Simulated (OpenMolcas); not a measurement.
# Rh⁵⁺ among point charges: CASSCF and CASPT2 levels and susceptibility, part 2 of 2

Aim: the splitting of the states of Rh⁵⁺ in the field of 4 point charges, its lowest levels with spin-orbit coupling and its magnetic susceptibility.

OpenMolcas 26.06; ANO-RCC-VDZP, DKH2, active space 4 electrons in 5 orbitals (4d), orbitals: per spin and parity. Surroundings: 4 point charges of -2.5 e arranged as a tetrahedron (Td), 2.51 Å from the ion. The steps go on from the part before.

**7. CASPT2: IPEA 0.25, imaginary shift 0.1 (closed shells correlated: 4s 4p)**

a.inp reads:

```
>>> COPY JOB001 $Project.JobIph
&CASPT2
Multistate=5 1 2 3 4 5
NoMult
Frozen=14
IPEA=0.25
Imaginary=0.1
MaxIter=60
WThr=0.0 0.3 0.05
PrWF=0.5
NoMix
>>> COPY JOB002 $Project.JobIph
&CASPT2
Multistate=45 1 2 3 4 5 6 7 8 9 10 11 12 13 14 15 16 17 18 19 20 21 22
23 24 25 26 27 28 29 30 31 32 33 34 35 36 37 38 39 40 41 42 43 44 45
NoMult
Frozen=14
IPEA=0.25
Imaginary=0.1
MaxIter=60
WThr=0.0 0.3 0.05
PrWF=0.5
NoMix
>>> COPY JOB003 $Project.JobIph
&CASPT2
Multistate=50 1 2 3 4 5 6 7 8 9 10 11 12 13 14 15 16 17 18 19 20 21 22
23 24 25 26 27 28 29 30 31 32 33 34 35 36 37 38 39 40 41 42 43 44 45 46
47 48 49 50
NoMult
Frozen=14
IPEA=0.25
Imaginary=0.1
MaxIter=60
WThr=0.0 0.3 0.05
PrWF=0.5
NoMix
```

On the command line:

```console
> OMP_NUM_THREADS=1 MOLCAS_MEM=1689 MOLCAS_PROJECT=a pymolcas a.inp > a.log
```

Log:

```text
Orbital specifications:
      -----------------------

      Symmetry species                           1
                                                 a
      Frozen orbitals                           14
      Inactive orbitals                          4
      Active orbitals                            5
      Secondary orbitals                        20
      Deleted orbitals                           0
      Number of basis functions                 43
Type of calculation                        SS-CASPT2
      Fock operator                              state-specific
      IPEA shift                                 0.25
      Real shift                                 0.00
      Imaginary shift                            0.10
      The input orbitals will be transformed to quasi-canonical
Reference energy:       -4785.1783005659
      E2 (Non-variational):      -0.2126912728
      Shift correction:          -0.0000803618
      E2 (Variational):          -0.2127716346
      Total energy:           -4785.3910722005
      Residual norm:              0.0000000377
      Reference weight:           0.96134
      Contributions to the CASPT2 correlation energy
      Active & Virtual Only:         -0.0289444648
      One Inactive Excited:          -0.1067969279
      Two Inactive Excited:          -0.0769498801
Reference energy:       -4785.1783005659
      E2 (Non-variational):      -0.2126871700
      Shift correction:          -0.0000803544
      E2 (Variational):          -0.2127675244
      Total energy:           -4785.3910680904
      Residual norm:              0.0000000374
      Reference weight:           0.96134
      Contributions to the CASPT2 correlation energy
      Active & Virtual Only:         -0.0289479356
      One Inactive Excited:          -0.1067896063
      Two Inactive Excited:          -0.0769496281
::    CASPT2 Root  1     Total energy:  -4785.39107220
::    CASPT2 Root  2     Total energy:  -4785.39106809
::    CASPT2 Root  3     Total energy:  -4785.39105897
::    CASPT2 Root  4     Total energy:  -4785.38579776
::    CASPT2 Root  5     Total energy:  -4785.38574444
Orbital specifications:
      -----------------------

      Symmetry species                           1
                                                 a
      Frozen orbitals                           14
      Inactive orbitals                          4
      Active orbitals                            5
      Secondary orbitals                        20
      Deleted orbitals                           0
      Number of basis functions                 43
Type of calculation                        SS-CASPT2
      Fock operator                              state-specific
      IPEA shift                                 0.25
      Real shift                                 0.00
      Imaginary shift                            0.10
      The input orbitals will be transformed to quasi-canonical
Reference energy:       -4785.0824814429
      E2 (Non-variational):      -0.2141201728
      Shift correction:          -0.0000817758
      E2 (Variational):          -0.2142019486
      Total energy:           -4785.2966833915
      Residual norm:              0.0000007321
      Reference weight:           0.96101
      Contributions to the CASPT2 correlation energy
      Active & Virtual Only:         -0.0256818935
      One Inactive Excited:          -0.1154767818
      Two Inactive Excited:          -0.0729614975
Reference energy:       -4785.0824814429
      E2 (Non-variational):      -0.2140002303
      Shift correction:          -0.0000816150
      E2 (Variational):          -0.2140818452
      Total energy:           -4785.2965632881
      Residual norm:              0.0000007342
      Reference weight:           0.96105
      Contributions to the CASPT2 correlation energy
      Active & Virtual Only:         -0.0256490401
      One Inactive Excited:          -0.1154045194
      Two Inactive Excited:          -0.0729466707
::    CASPT2 Root  1     Total energy:  -4785.29668339
::    CASPT2 Root  2     Total energy:  -4785.29656329
::    CASPT2 Root  3     Total energy:  -4785.29667616
::    CASPT2 Root  4     Total energy:  -4785.29560775
::    CASPT2 Root  5     Total energy:  -4785.29560846
::    CASPT2 Root  6     Total energy:  -4785.29558002
::    CASPT2 Root  7     Total energy:  -4785.29379998
::    CASPT2 Root  8     Total energy:  -4785.29392132
::    CASPT2 Root  9     Total energy:  -4785.29390899
::    CASPT2 Root 10     Total energy:  -4785.29279870
::    CASPT2 Root 11     Total energy:  -4785.29295857
::    CASPT2 Root 12     Total energy:  -4785.29161649
::    CASPT2 Root 13     Total energy:  -4785.29167464
::    CASPT2 Root 14     Total energy:  -4785.29163314
::    CASPT2 Root 15     Total energy:  -4785.28698421
::    CASPT2 Root 16     Total energy:  -4785.28701908
::    CASPT2 Root 17     Total energy:  -4785.28709915
::    CASPT2 Root 18     Total energy:  -4785.28621159
::    CASPT2 Root 19     Total energy:  -4785.28649712
::    CASPT2 Root 20     Total energy:  -4785.28630783
::    CASPT2 Root 21     Total energy:  -4785.28508565
::    CASPT2 Root 22     Total energy:  -4785.27956778
::    CASPT2 Root 23     Total energy:  -4785.27954231
::    CASPT2 Root 24     Total energy:  -4785.27955900
::    CASPT2 Root 25     Total energy:  -4785.27668894
::    CASPT2 Root 26     Total energy:  -4785.27645335
::    CASPT2 Root 27     Total energy:  -4785.27466319
::    CASPT2 Root 28     Total energy:  -4785.27460902
::    CASPT2 Root 29     Total energy:  -4785.27461469
::    CASPT2 Root 30     Total energy:  -4785.27456617
Orbital specifications:
      -----------------------

      Symmetry species                           1
                                                 a
      Frozen orbitals                           14
      Inactive orbitals                          4
      Active orbitals                            5
      Secondary orbitals                        20
      Deleted orbitals                           0
      Number of basis functions                 43
Type of calculation                        SS-CASPT2
      Fock operator                              state-specific
      IPEA shift                                 0.25
      Real shift                                 0.00
      Imaginary shift                            0.10
      The input orbitals will be transformed to quasi-canonical
Reference energy:       -4785.0367214658
      E2 (Non-variational):      -0.2137784552
      Shift correction:          -0.0000789746
      E2 (Variational):          -0.2138574298
      Total energy:           -4785.2505788956
      Residual norm:              0.0000004078
      Reference weight:           0.96162
      Contributions to the CASPT2 correlation energy
      Active & Virtual Only:         -0.0242273957
      One Inactive Excited:          -0.1179328111
      Two Inactive Excited:          -0.0716182484
Reference energy:       -4785.0349163176
      E2 (Non-variational):      -0.2151338471
      Shift correction:          -0.0000811721
      E2 (Variational):          -0.2152150192
      Total energy:           -4785.2501313368
      Residual norm:              0.0000004944
      Reference weight:           0.96099
      Contributions to the CASPT2 correlation energy
      Active & Virtual Only:         -0.0238399097
      One Inactive Excited:          -0.1204336048
      Two Inactive Excited:          -0.0708603325
::    CASPT2 Root  1     Total energy:  -4785.25057890
::    CASPT2 Root  2     Total energy:  -4785.25013134
::    CASPT2 Root  3     Total energy:  -4785.25027248
::    CASPT2 Root  4     Total energy:  -4785.25008126
::    CASPT2 Root  5     Total energy:  -4785.24904712
::    CASPT2 Root  6     Total energy:  -4785.24902590
::    CASPT2 Root  7     Total energy:  -4785.24918557
::    CASPT2 Root  8     Total energy:  -4785.24654578
::    CASPT2 Root  9     Total energy:  -4785.24634784
::    CASPT2 Root 10     Total energy:  -4785.24595148
::    CASPT2 Root 11     Total energy:  -4785.24538770
::    CASPT2 Root 12     Total energy:  -4785.24541508
::    CASPT2 Root 13     Total energy:  -4785.24537978
::    CASPT2 Root 14     Total energy:  -4785.24994795
::    CASPT2 Root 15     Total energy:  -4785.24911041
::    CASPT2 Root 16     Total energy:  -4785.24986620
::    CASPT2 Root 17     Total energy:  -4785.24918762
::    CASPT2 Root 18     Total energy:  -4785.24790511
::    CASPT2 Root 19     Total energy:  -4785.24814096
::    CASPT2 Root 20     Total energy:  -4785.24400086
::    CASPT2 Root 21     Total energy:  -4785.24405244
::    CASPT2 Root 22     Total energy:  -4785.24401775
::    CASPT2 Root 23     Total energy:  -4785.23625854
::    CASPT2 Root 24     Total energy:  -4785.21608507
::    CASPT2 Root 25     Total energy:  -4785.21601703
::    CASPT2 Root 26     Total energy:  -4785.21607411
::    CASPT2 Root 27     Total energy:  -4785.21083664
::    CASPT2 Root 28     Total energy:  -4785.21055492
::    CASPT2 Root 29     Total energy:  -4785.19383995
::    CASPT2 Root 30     Total energy:  -4785.19265579
```

This run: 7.8 s of run time, 1 thread of Arm Neoverse V2, shared host.

SS-CASPT2: lowest energy less the reference's lowest, -0.2128 hartree; reference weights 0.950 to 0.962.

States without spin-orbit coupling:

| state | degeneracy | E (cm-1) | free-ion L (%) |
| --- | --- | --- | --- |
| 5T2 | 3 | 0 | D (100) |
| 5E | 2 | 1162 | D (100) |
| 3T1 | 3 | 20724 | H (96) |
| 3T2 | 3 | 20953 | H (98) |
| 3T1 | 3 | 21331 | H (94) |
| 3E | 2 | 21550 | H (100) |
| 3T1 | 3 | 21821 | P (72) |
| 3T2 | 3 | 22832 | F (93) |
| 3T1 | 3 | 22985 | F (69) |
| 3A2 | 1 | 23260 | F (100) |
| 3T2 | 3 | 24474 | G (94) |
| 3E | 2 | 25129 | G (99) |
| 3T1 | 3 | 25555 | G (94) |
| 3A1 | 1 | 25569 | G (100) |
| 3T2 | 3 | 30093 | D (100) |
| 3E | 2 | 30655 | D (100) |
| 1A1 | 1 | 30833 | I (83) |
| 1T1 | 3 | 30925 | I (91) |
| 1A1 | 1 | 30972 | G (81) |
| 1T1 | 3 | 31095 | G (91) |
| 1T2 | 3 | 31161 | I (99) |
| 1E | 2 | 31394 | G (91) |
| 1A2 | 1 | 31719 | I (100) |
| 1E | 2 | 31806 | I (90) |

With spin-orbit coupling:

```tsv
E (cm-1)	Degeneracy	Label	2S+1
0	1	A1	5
690	3	T1	5
1650	3	T2	5
1990	2	E	5
2910	3	T1	5
3350	3	T2	5
3960	1	A2	5
4740	3	T2	5
4940	2	E	5
5010	3	T1	5
5080	1	A1	5
19410	1	A1	3
21470	3	T1	3
21500	2	E	3
21540	1	A1	3
21740	3	T2	3
22680	3	T1	3
23160	3	T2	3
23260	3	T1	3
23330	2	E	3
23440	3	T1	3
23550	1	A2	3
24030	3	T2	3
24360	2	E	3
```

Powder χT (cm³ K/mol): 0.00 at 2 K, 0.01 at 5 K, 0.02 at 10 K, 0.03 at 20 K, 0.08 at 50 K, 0.16 at 100 K, 0.23 at 150 K, 0.32 at 200 K, 0.40 at 250 K, 0.48 at 300 K.

**8. The methods side by side**

A. CASSCF
B. SS-CASPT2, IPEA 0.25, imaginary shift 0.1 (closed shells correlated: 4s 4p)

```csv
method,ground state,first state of that spin (cm-1),first gap with spin-orbit (cm-1),χT at 300 K
A,5T2,5E 907.6,659.9,0.49
B,5T2,5E 1162,690.0,0.48
```

**9. Summary of results**

This closing draws on all 2 parts.

| quantity | value |
| --- | --- |
| method | SS-CASPT2, IPEA 0.25, imaginary shift 0.1 (closed shells correlated: 4s 4p) |
| spin-free ground state | 5T2, 3-fold in its orbital part |
| first state of the same spin within the active space | 5E at 1160 cm⁻¹ |
| lowest level | 1-fold A1 |
| next level | 690.0 cm⁻¹ |
| χT at 300 K | 0.48 cm³ K/mol |
| effective moment at 300 K | 1.95 μB |

Cost by method:

| method | time of its own steps | time with the reference |
| --- | --- | --- |
| A. CASSCF | 22 s | 22 s |
| B. SS-CASPT2, IPEA 0.25, imaginary shift 0.1, +4s 4p | 7.8 s | 30 s |

Times are of one thread on a shared host.

The spin-free ground state (5T2) comes to 100 % from free-ion D terms and keeps the highest spin of the shell. χT at 300 K is 0.48, against 3.01 cm³ K/mol for the spin alone, so spin-orbit coupling lowers it. An active space of the d shell alone favours high spin; real ions in strong fields can be low spin. CASPT2 does not keep the components of a term degenerate, and the means are used. The field of point charges can differ much from that of real complexes. Point charges carry no covalency, so the field is a model and not that of real ligands.
